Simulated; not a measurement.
# FH3NOSTa: single points with varied inputs

Aim: run FH3NOSTa under a spread of inputs, and see what each costs and gives.

The runs use an electronic-structure code, Gaussian basis; the settings change from run to run.

## (1) The geometry

An earlier PBE0-D4 in a triple-zeta def2 set relaxation fixed the geometry. Ta takes a core potential in def2 sets; no spin-orbit term is included.

SMILES `[NH2][Ta]([OH])([F])=[S]`, 8 atoms, charge 0, spin multiplicity 1.

Atoms are counted from 1 here; the program's logs count them from 0.

Bond lengths: N1–Ta2 1.959 Å, N1–H6 1.011 Å, N1–H7 1.008 Å, Ta2–O3 1.889 Å, Ta2–F4 1.879 Å, Ta2–S5 2.163 Å, O3–H8 0.958 Å. Angles: Ta2–N1–H6 123.5°, Ta2–N1–H7 125.7°, H6–N1–H7 110.8°, N1–Ta2–O3 109.0°, N1–Ta2–F4 110.0°, N1–Ta2–S5 106.3°, O3–Ta2–F4 108.0°, O3–Ta2–S5 112.0°, F4–Ta2–S5 111.5°, Ta2–O3–H8 132.4°.

## (2) HSE06/ANO-RCC-VTZP

Set apart from the defaults: unrestricted orbitals, D3(BJ) with three-body dispersion.

File in.yaml:

```yaml
crystal:
  periodic: [false, false, false]
  atoms:
    - {symbol: N, position_ang: [-0.376331, 1.304222, 0.572473]}
    - {symbol: Ta, position_ang: [0.270605, -0.206188, -0.494542]}
    - {symbol: O, position_ang: [-0.619916, -1.777028, 0.059089]}
    - {symbol: F, position_ang: [-0.121751, 0.075046, -2.310868]}
    - {symbol: S, position_ang: [2.402877, -0.320664, -0.151607]}
    - {symbol: H, position_ang: [-1.356535, 1.503587, 0.719537]}
    - {symbol: H, position_ang: [0.201605, 1.951336, 1.086560]}
    - {symbol: H, position_ang: [-0.308355, -2.587510, 0.463559]}
basis:
  gaussian: {orbitals: ANO-RCC-VTZP}
magnetization: {spin_polarized: true, initial_magnetization: 0}
hamiltonian: {xc: {name: HSE06}, dispersion: d3bjatm}
output: {forces: true}
```

Launch:

```console
$ dft run in.yaml --threads 4 --pin off --events-out ev --progress --plain --max-ram 10444MiB
```

What it wrote (excerpt; [...] marks lines left out):

```text
Functional definition: HSE06
  name "HSE06"
  cite "Heyd, Scuseria & Ernzerhof, J. Chem. Phys. 118, 8207 (2003) doi:10.1063/1.1564060"
  cite "Krukau, Vydrov, Izmaylov & Scuseria, J. Chem. Phys. 125, 224106 (2006) doi:10.1063/1.2404663"
  cite "Heyd & Scuseria, J. Chem. Phys. 120, 7274 (2004) doi:10.1063/1.1668634"
  cite "Ernzerhof & Perdew, J. Chem. Phys. 109, 3313 (1998) doi:10.1063/1.476928"
  cite "Perdew, Burke & Ernzerhof, Phys. Rev. Lett. 77, 3865 (1996) doi:10.1103/PhysRevLett.77.3865"
  parent pbe
[...]
  # The whole range is PBE's own exchange, as in plane waves. The composition of these papers is wPBEh.
[...]
1977 factors; integrals over basis functions are off by at most 1.2e-3 eV
113 factors; integrals over basis functions are off by at most 3.3e-6 eV
[...]
mean field -441856.02160398 eV, -16237.9092931779 hartree, gradient 1.7e-5 eV, S^2 0.000000; 0 other end points of the search recorded, 0 dependent functions left out
[...]
reference -441856.02167737 eV, -16237.9092958747 hartree; 58, 58 occupied and 212, 212 virtual orbitals, 1977 factors
Total energy: -441856.16757220 eV, -16237.9146574111 hartree
Relativity: scalar
Atom 0 at    -0.376331     1.304222     0.572473 Å, force     0.111110    -0.271766    -0.195999 eV/Å
Atom 1 at     0.270605    -0.206188    -0.494542 Å, force     0.035129    -0.013440     0.048790 eV/Å
Atom 2 at    -0.619916    -1.777028     0.059089 Å, force     0.171122     0.267432    -0.099314 eV/Å
Atom 3 at    -0.121751     0.075046    -2.310868 Å, force     0.076021    -0.062843     0.375008 eV/Å
Atom 4 at     2.402877    -0.320664    -0.151607 Å, force    -0.402944     0.023549    -0.071964 eV/Å
Atom 5 at    -1.356535     1.503587     0.719537 Å, force     0.018743    -0.004450    -0.004638 eV/Å
Atom 6 at     0.201605     1.951336     1.086560 Å, force    -0.010101    -0.018760    -0.014793 eV/Å
Atom 7 at    -0.308355    -2.587510     0.463559 Å, force     0.000919     0.080278    -0.037090 eV/Å
Dipole moment:    -0.533783     0.024515     0.481973 e Å
```

Run time: 42 s. Hardware: 4 threads of AMD EPYC 7B13, shared host; peak memory 1.9 GiB.

Largest force 0.410 eV/Å, dipole 3.46 D, ⟨S²⟩ 0.000.

## (3) revPBE0/def2-mTZVP

Options: atoms shaken by 0.03 Å, high accuracy.

File in.yaml:

```yaml
crystal:
  periodic: [false, false, false]
  atoms:
    - {symbol: N, position_ang: [-0.385898, 1.326863, 0.616553]}
    - {symbol: Ta, position_ang: [0.324834, -0.220396, -0.549398]}
    - {symbol: O, position_ang: [-0.610561, -1.730491, 0.037056]}
    - {symbol: F, position_ang: [-0.172307, 0.061387, -2.302073]}
    - {symbol: S, position_ang: [2.399666, -0.316069, -0.129838]}
    - {symbol: H, position_ang: [-1.365099, 1.467442, 0.718340]}
    - {symbol: H, position_ang: [0.169788, 1.946791, 1.086681]}
    - {symbol: H, position_ang: [-0.308099, -2.559500, 0.448248]}
basis:
  gaussian: {orbitals: def2-mTZVP}
hamiltonian: {xc: {name: revPBE0}}
accuracy: high
```

Launched as before.

What it wrote (excerpt; [...] marks lines left out):

```text
Functional definition: revPBE0
  name "revPBE0"
  cite "Zhang & Yang, Phys. Rev. Lett. 80, 890 (1998) doi:10.1103/PhysRevLett.80.890"
  cite "Adamo & Barone, J. Chem. Phys. 110, 6158 (1999) doi:10.1063/1.478522"
  cite "Perdew, Burke & Ernzerhof, Phys. Rev. Lett. 77, 3865 (1996) doi:10.1103/PhysRevLett.77.3865"
[...]
2558 factors; integrals over basis functions are off by at most 1.1e-7 eV
[...]
mean field -18693.18720337 eV, -686.9619590266 hartree, gradient 4.3e-8 eV, S^2 0.000000; 0 other end points of the search recorded, 0 dependent functions left out
reference -18693.18720742 eV, -686.9619591752 hartree; 28, 28 occupied and 101, 101 virtual orbitals, 2558 factors
Total energy: -18693.18720742 eV, -686.9619591752 hartree
```

Run time: 5.5 s. Hardware: 4 threads of AMD EPYC 7B13, shared host; peak memory 0.61 GiB.

## (4) B2GP-PLYP/def2-mTZVP

File in.yaml:

```yaml
crystal:
  periodic: [false, false, false]
  atoms:
    - {symbol: N, position_ang: [-0.376331, 1.304222, 0.572473]}
    - {symbol: Ta, position_ang: [0.270605, -0.206188, -0.494542]}
    - {symbol: O, position_ang: [-0.619916, -1.777028, 0.059089]}
    - {symbol: F, position_ang: [-0.121751, 0.075046, -2.310868]}
    - {symbol: S, position_ang: [2.402877, -0.320664, -0.151607]}
    - {symbol: H, position_ang: [-1.356535, 1.503587, 0.719537]}
    - {symbol: H, position_ang: [0.201605, 1.951336, 1.086560]}
    - {symbol: H, position_ang: [-0.308355, -2.587510, 0.463559]}
basis:
  gaussian: {orbitals: def2-mTZVP}
hamiltonian: {xc: {name: B2GP-PLYP}}
```

Launched as before.

What it wrote (excerpt; [...] marks lines left out):

```text
Functional definition: B2GP-PLYP
  name "B2GP-PLYP"
  cite "Karton, Tarnopolsky, Lamère, Schatz & Martin, J. Phys. Chem. A 112, 12868 (2008) doi:10.1021/jp801805p"
  cite "Becke, Phys. Rev. A 38, 3098 (1988) doi:10.1103/PhysRevA.38.3098"
  cite "Lee, Yang & Parr, Phys. Rev. B 37, 785 (1988) doi:10.1103/PhysRevB.37.785"
[...]
1247 factors; integrals over basis functions are off by at most 1.1e-3 eV
[...]
mean field -18670.29326829 eV, -686.1206224305 hartree, gradient 8.8e-6 eV, S^2 0.000000; 0 other end points of the search recorded, 0 dependent functions left out
8 core orbitals not correlated: weight in the atoms' cores, before any rotation towards them, 1.000 or more for the frozen orbitals, at most 0.000 for the correlated occupied ones
reference -18670.29338870 eV, -686.1206268555 hartree; 20, 20 occupied and 101, 101 virtual orbitals, 1247 factors
second order -32.36367460 eV of doubles, -0.00000000 eV of singles
Total energy: -18681.94431156 eV, -686.5487903731 hartree
```

It took 2.5 s on 4 threads of AMD EPYC 7B13, shared host; peak memory 0.3 GiB.

## (5) wB97/def2-TZVPD

Options: unrestricted orbitals, density fitting with def2-universal-jkfit.

in.yaml: that of step 4 with these lines changed.

```diff
@@ -12,3 +12,4 @@
 basis:
-  gaussian: {orbitals: def2-mTZVP}
-hamiltonian: {xc: {name: B2GP-PLYP}}
+  gaussian: {orbitals: def2-TZVPD, fitting: {mean_field: def2-universal-jkfit}}
+magnetization: {spin_polarized: true, initial_magnetization: 0}
+hamiltonian: {xc: {name: wB97}}
```

Launched as before.

What it wrote (excerpt; [...] marks lines left out):

```text
Functional definition: wB97
  name "wB97"
  cite "Chai & Head-Gordon, J. Chem. Phys. 128, 084106 (2008) doi:10.1063/1.2834918"
  cite "Becke, J. Chem. Phys. 107, 8554 (1997) doi:10.1063/1.475007"
[...]
  # The coefficients of nought are those of the uniform gas.
[...]
      + integral(e_c_pw_opposite_spin*poly(b97_u_opposite, 1, cos1, cos2, cos3, cos4))
640 factors; integrals over basis functions are off by at most 1.6e0 eV
640 factors; integrals over basis functions are off by at most 2.0e-3 eV
[...]
mean field -18698.31542022 eV, -687.1504175196 hartree, gradient 4.8e-5 eV, S^2 0.000000; 0 other end points of the search recorded, 0 dependent functions left out
reference -18698.31540109 eV, -687.1504168167 hartree; 28, 28 occupied and 205, 205 virtual orbitals, 640 factors
Total energy: -18698.31540109 eV, -687.1504168167 hartree
```

It took 10 s on 4 threads of AMD EPYC 7B13, shared host; peak memory 0.88 GiB.

⟨S²⟩ 0.000.

## (6) PBE0/ANO-RCC-VTZP

Set apart from the defaults: D3(BJ) dispersion.

in.yaml: that of step 5 with these lines changed.

```diff
@@ -12,4 +12,4 @@
 basis:
-  gaussian: {orbitals: def2-TZVPD, fitting: {mean_field: def2-universal-jkfit}}
-magnetization: {spin_polarized: true, initial_magnetization: 0}
-hamiltonian: {xc: {name: wB97}}
+  gaussian: {orbitals: ANO-RCC-VTZP}
+hamiltonian: {xc: {name: PBE0}, dispersion: d3bj}
+output: {forces: true}
```

Same command.

What it wrote (excerpt; [...] marks lines left out):

```text
Functional definition: PBE0
  name "PBE0"
  cite "Adamo & Barone, J. Chem. Phys. 110, 6158 (1999) doi:10.1063/1.478522"
  cite "Perdew, Burke & Ernzerhof, Phys. Rev. Lett. 77, 3865 (1996) doi:10.1103/PhysRevLett.77.3865"
  parent pbe
[...]
1977 factors; integrals over basis functions are off by at most 1.2e-3 eV
[...]
mean field -441854.64629830 eV, -16237.8587516263 hartree, gradient 2.4e-5 eV, S^2 0.000000; 0 other end points of the search recorded, 0 dependent functions left out
[...]
reference -441854.64635344 eV, -16237.8587536527 hartree; 58, 58 occupied and 212, 212 virtual orbitals, 1977 factors
Total energy: -441854.81285547 eV, -16237.8648724893 hartree
Relativity: scalar
Atom 0 at    -0.376331     1.304222     0.572473 Å, force     0.103758    -0.261595    -0.188217 eV/Å
Atom 1 at     0.270605    -0.206188    -0.494542 Å, force     0.057751    -0.012297     0.055285 eV/Å
Atom 2 at    -0.619916    -1.777028     0.059089 Å, force     0.173576     0.255956    -0.093501 eV/Å
Atom 3 at    -0.121751     0.075046    -2.310868 Å, force     0.073098    -0.061485     0.368071 eV/Å
Atom 4 at     2.402877    -0.320664    -0.151607 Å, force    -0.419811     0.024477    -0.073365 eV/Å
Atom 5 at    -1.356535     1.503587     0.719537 Å, force     0.028444    -0.006976    -0.006500 eV/Å
Atom 6 at     0.201605     1.951336     1.086560 Å, force    -0.013626    -0.026689    -0.020625 eV/Å
Atom 7 at    -0.308355    -2.587510     0.463559 Å, force    -0.003191     0.088610    -0.041148 eV/Å
Dipole moment:    -0.535482     0.024569     0.482018 e Å
```

It took 31 s on 4 threads of AMD EPYC 7B13, shared host; peak memory 1.4 GiB.

Largest force 0.427 eV/Å, dipole 3.46 D.

## (7) BLYP/def2-TZVP

Set apart from the defaults: atoms shaken by 0.08 Å, high accuracy, the search for lower states set to off.

File in.yaml:

```yaml
crystal:
  periodic: [false, false, false]
  atoms:
    - {symbol: N, position_ang: [-0.394671, 1.195169, 0.452168]}
    - {symbol: Ta, position_ang: [0.310190, -0.165471, -0.500735]}
    - {symbol: O, position_ang: [-0.500802, -1.850350, 0.084138]}
    - {symbol: F, position_ang: [-0.013841, 0.067879, -2.333849]}
    - {symbol: S, position_ang: [2.449075, -0.406830, -0.067321]}
    - {symbol: H, position_ang: [-1.334887, 1.487480, 0.804615]}
    - {symbol: H, position_ang: [0.183834, 2.038060, 1.142428]}
    - {symbol: H, position_ang: [-0.250648, -2.631735, 0.554059]}
basis:
  gaussian: {orbitals: def2-TZVP}
hamiltonian: {xc: {name: BLYP}}
accuracy: high
scf: {lower_state_search: off}
output: {forces: true}
```

The command is unchanged.

What it wrote (excerpt; [...] marks lines left out):

```text
Functional definition: BLYP
  name "BLYP"
  cite "Becke, Phys. Rev. A 38, 3098 (1988) doi:10.1103/PhysRevA.38.3098"
  cite "Lee, Yang & Parr, Phys. Rev. B 37, 785 (1988) doi:10.1103/PhysRevB.37.785"
[...]
3295 factors; integrals over basis functions are off by at most 7.5e-7 eV
[...]
mean field -18697.10963074 eV, -687.1061055737 hartree, gradient 6.5e-8 eV, S^2 0.000000; 0 other end points of the search recorded, 0 dependent functions left out
[...]
reference -18697.10969010 eV, -687.1061077552 hartree; 28, 28 occupied and 160, 160 virtual orbitals, 3295 factors
Total energy: -18697.10969010 eV, -687.1061077552 hartree
Atom 0 at    -0.394671     1.195169     0.452168 Å, force    -1.184127     8.520074     6.618268 eV/Å
Atom 1 at     0.310190    -0.165471    -0.500735 Å, force     2.138891    -6.348207    -1.705627 eV/Å
Atom 2 at    -0.500802    -1.850350     0.084138 Å, force    -0.514003     1.872684    -0.975617 eV/Å
Atom 3 at    -0.013841     0.067879    -2.333849 Å, force    -0.223738     0.229387    -1.121809 eV/Å
Atom 4 at     2.449075    -0.406830    -0.067321 Å, force     0.331378     0.410932    -0.008131 eV/Å
Atom 5 at    -1.334887     1.487480     0.804615 Å, force     0.327848    -0.765670    -0.813894 eV/Å
Atom 6 at     0.183834     2.038060     1.142428 Å, force    -1.371553    -3.031777    -2.549361 eV/Å
Atom 7 at    -0.250648    -2.631735     0.554059 Å, force     0.495304    -0.887424     0.556171 eV/Å
Dipole moment:    -0.644318     0.286971     0.575897 e Å
Checks for a lower state left out: stability, starts, cluster_reference, orbital_swaps, neighbouring_geometries, increment
```

It took 7 s on 4 threads of AMD EPYC 7B13, shared host; peak memory 0.65 GiB.

Largest force 10.853 eV/Å, dipole 4.37 D.

## (8) HSE06/def2-SVP

Set apart from the defaults: atoms shaken by 0.03 Å.

File in.yaml:

```yaml
crystal:
  periodic: [false, false, false]
  atoms:
    - {symbol: N, position_ang: [-0.336171, 1.307409, 0.578316]}
    - {symbol: Ta, position_ang: [0.288144, -0.197083, -0.492322]}
    - {symbol: O, position_ang: [-0.659312, -1.767023, 0.069459]}
    - {symbol: F, position_ang: [-0.179191, 0.063823, -2.363484]}
    - {symbol: S, position_ang: [2.408854, -0.286052, -0.182675]}
    - {symbol: H, position_ang: [-1.373445, 1.481843, 0.733760]}
    - {symbol: H, position_ang: [0.172624, 1.933275, 1.076910]}
    - {symbol: H, position_ang: [-0.333867, -2.576921, 0.439845]}
basis:
  gaussian: {orbitals: def2-SVP}
hamiltonian: {xc: {name: HSE06}}
output: {forces: true}
```

Launched as before.

What it wrote (excerpt; [...] marks lines left out):

```text
Functional definition: HSE06
  name "HSE06"
  cite "Heyd, Scuseria & Ernzerhof, J. Chem. Phys. 118, 8207 (2003) doi:10.1063/1.1564060"
  cite "Krukau, Vydrov, Izmaylov & Scuseria, J. Chem. Phys. 125, 224106 (2006) doi:10.1063/1.2404663"
  cite "Heyd & Scuseria, J. Chem. Phys. 120, 7274 (2004) doi:10.1063/1.1668634"
  cite "Ernzerhof & Perdew, J. Chem. Phys. 109, 3313 (1998) doi:10.1063/1.476928"
  cite "Perdew, Burke & Ernzerhof, Phys. Rev. Lett. 77, 3865 (1996) doi:10.1103/PhysRevLett.77.3865"
  parent pbe
[...]
  # The whole range is PBE's own exchange, as in plane waves. The composition of these papers is wPBEh.
[...]
1027 factors; integrals over basis functions are off by at most 1.2e-3 eV
95 factors; integrals over basis functions are off by at most 2.7e-7 eV
[...]
mean field -18676.41226704 eV, -686.3454914867 hartree, gradient 1.8e-5 eV, S^2 0.000000; 0 other end points of the search recorded, 0 dependent functions left out
[...]
reference -18676.41232889 eV, -686.3454937596 hartree; 28, 28 occupied and 79, 79 virtual orbitals, 1027 factors
Total energy: -18676.41232889 eV, -686.3454937596 hartree
Atom 0 at    -0.336171     1.307409     0.578316 Å, force    -3.747781    -2.137737    -1.627612 eV/Å
Atom 1 at     0.288144    -0.197083    -0.492322 Å, force    -1.535742    -0.314021    -1.627861 eV/Å
Atom 2 at    -0.659312    -1.767023     0.069459 Å, force     0.279936     1.167789    -0.370637 eV/Å
Atom 3 at    -0.179191     0.063823    -2.363484 Å, force     0.434820    -0.111612     1.393146 eV/Å
Atom 4 at     2.408854    -0.286052    -0.182675 Å, force     0.602094    -0.098828     0.140765 eV/Å
Atom 5 at    -1.373445     1.481843     0.733760 Å, force     1.646637    -0.312497    -0.292641 eV/Å
Atom 6 at     0.172624     1.933275     1.076910 Å, force     2.116722     2.578340     2.033626 eV/Å
Atom 7 at    -0.333867    -2.576921     0.439845 Å, force     0.203313    -0.771434     0.351213 eV/Å
Dipole moment:    -0.505147     0.047857     0.577409 e Å
```

Run time: 1.6 s. Hardware: 4 threads of AMD EPYC 7B13, shared host; peak memory 0.25 GiB.

Largest force 4.611 eV/Å, dipole 3.69 D.

## (9) PBE/def2-mTZVPP

Set apart from the defaults: multiplicity 3, restricted open-shell orbitals, high accuracy.

File in.yaml:

```yaml
crystal:
  periodic: [false, false, false]
  atoms:
    - {symbol: N, position_ang: [-0.376331, 1.304222, 0.572473]}
    - {symbol: Ta, position_ang: [0.270605, -0.206188, -0.494542]}
    - {symbol: O, position_ang: [-0.619916, -1.777028, 0.059089]}
    - {symbol: F, position_ang: [-0.121751, 0.075046, -2.310868]}
    - {symbol: S, position_ang: [2.402877, -0.320664, -0.151607]}
    - {symbol: H, position_ang: [-1.356535, 1.503587, 0.719537]}
    - {symbol: H, position_ang: [0.201605, 1.951336, 1.086560]}
    - {symbol: H, position_ang: [-0.308355, -2.587510, 0.463559]}
basis:
  gaussian: {orbitals: def2-mTZVPP}
magnetization: {spin_polarized: false, initial_magnetization: 2}
hamiltonian: {xc: {name: PBE}}
accuracy: high
```

Same command.

What it wrote (excerpt; [...] marks lines left out):

```text
Functional definition: PBE
  name "PBE"
  cite "Perdew, Burke & Ernzerhof, Phys. Rev. Lett. 77, 3865 (1996) doi:10.1103/PhysRevLett.77.3865"
  parent pbe
[...]
2975 factors; integrals over basis functions are off by at most 1.1e-7 eV
[...]
mean field -18684.63204697 eV, -686.6475628277 hartree, gradient 1.1e-8 eV, S^2 2.000000; 10 other end points of the search recorded, 0 dependent functions left out
reference -18684.63205051 eV, -686.6475629579 hartree; 29, 27 occupied and 121, 123 virtual orbitals, 2975 factors
Total energy: -18684.63205051 eV, -686.6475629579 hartree
```

Wall time 18 s (4 threads of AMD EPYC 7B13, shared host); peak memory 0.75 GiB.

## (10) r2SCAN50/def2-TZVPD

Set apart from the defaults: atoms shaken by 0.15 Å, the search for lower states set to light.

File in.yaml:

```yaml
crystal:
  periodic: [false, false, false]
  atoms:
    - {symbol: N, position_ang: [-0.503773, 1.453792, 0.592071]}
    - {symbol: Ta, position_ang: [0.201840, -0.173298, -0.463688]}
    - {symbol: O, position_ang: [-0.793626, -1.592538, -0.089344]}
    - {symbol: F, position_ang: [0.033325, 0.033657, -2.576997]}
    - {symbol: S, position_ang: [2.157540, -0.147281, -0.097743]}
    - {symbol: H, position_ang: [-1.307469, 1.524013, 0.668524]}
    - {symbol: H, position_ang: [0.306887, 1.836868, 0.959953]}
    - {symbol: H, position_ang: [-0.314180, -2.473829, 0.295538]}
basis:
  gaussian: {orbitals: def2-TZVPD}
hamiltonian: {xc: {name: r2SCAN50}}
scf: {lower_state_search: light}
```

Same command.

What it wrote (excerpt; [...] marks lines left out):

```text
Functional definition: r2SCAN50
  name "r2SCAN50"
  cite "Bursch, Neugebauer, Ehlert & Grimme, J. Chem. Phys. 156, 134105 (2022) doi:10.1063/5.0086040"
  cite "Furness, Kaplan, Ning, Perdew & Sun, J. Phys. Chem. Lett. 11, 8208 (2020) doi:10.1021/acs.jpclett.0c02405"
  cite "Furness, Kaplan, Ning, Perdew & Sun, J. Phys. Chem. Lett. 11, 9248 (2020) doi:10.1021/acs.jpclett.0c03077"
  parent r2scan
[...]
1590 factors; their error is unknown
[...]
mean field -18687.87199447 eV, -686.7666287022 hartree, gradient 2.1e-5 eV, S^2 0.000000; 0 other end points of the search recorded, 0 dependent functions left out
reference -18687.87201056 eV, -686.7666292933 hartree; 28, 28 occupied and 205, 205 virtual orbitals, 1590 factors
Total energy: -18687.87201056 eV, -686.7666292933 hartree
```

Wall time 4.7 s (4 threads of AMD EPYC 7B13, shared host); peak memory 0.56 GiB.

## (11) All runs side by side

```csv
level,charge,multiplicity,geometry,functions,energy (eV),time
HSE06/ANO-RCC-VTZP,0,1,relaxed,270,-441856.168,42 s
revPBE0/def2-mTZVP,0,1,shaken,129,-18693.187,5.5 s
B2GP-PLYP/def2-mTZVP,0,1,relaxed,129,-18681.944,2.5 s
wB97/def2-TZVPD,0,1,relaxed,233,-18698.315,10 s
PBE0/ANO-RCC-VTZP,0,1,relaxed,270,-441854.813,31 s
BLYP/def2-TZVP,0,1,shaken,188,-18697.110,7 s
HSE06/def2-SVP,0,1,shaken,107,-18676.412,1.6 s
PBE/def2-mTZVPP,0,3,relaxed,150,-18684.632,18 s
r2SCAN50/def2-TZVPD,0,1,shaken,233,-18687.872,4.7 s
```

## (12) What came out

| quantity | value |
| --- | --- |
| runs | 9 |
| quickest | HSE06/def2-SVP, 1.6 s |
| slowest | HSE06/ANO-RCC-VTZP, 42 s |
| spread of total energies, same state and geometry | 423174.2 eV |
| dipole, same state and geometry | 3.46 to 3.46 D |

In words: Run time spans a factor of 26, from HSE06/def2-SVP to HSE06/ANO-RCC-VTZP. The jobs differ in tasks and options as well as level. Total energies at one charge and spin differ by 423174 eV between levels, so only differences within one level mean anything. Some of these runs are scalar-relativistic and others not, which shifts the totals of all-electron atoms past neon by eV; core potentials, where a basis has them, take the core out of the total altogether. At the PBE0-D4/def2-TZVP geometry and in the same state, runs without warnings or point charges leave forces up to 0.43 eV/Å (PBE0/ANO-RCC-VTZP), against 10.9 eV/Å where the atoms were moved.
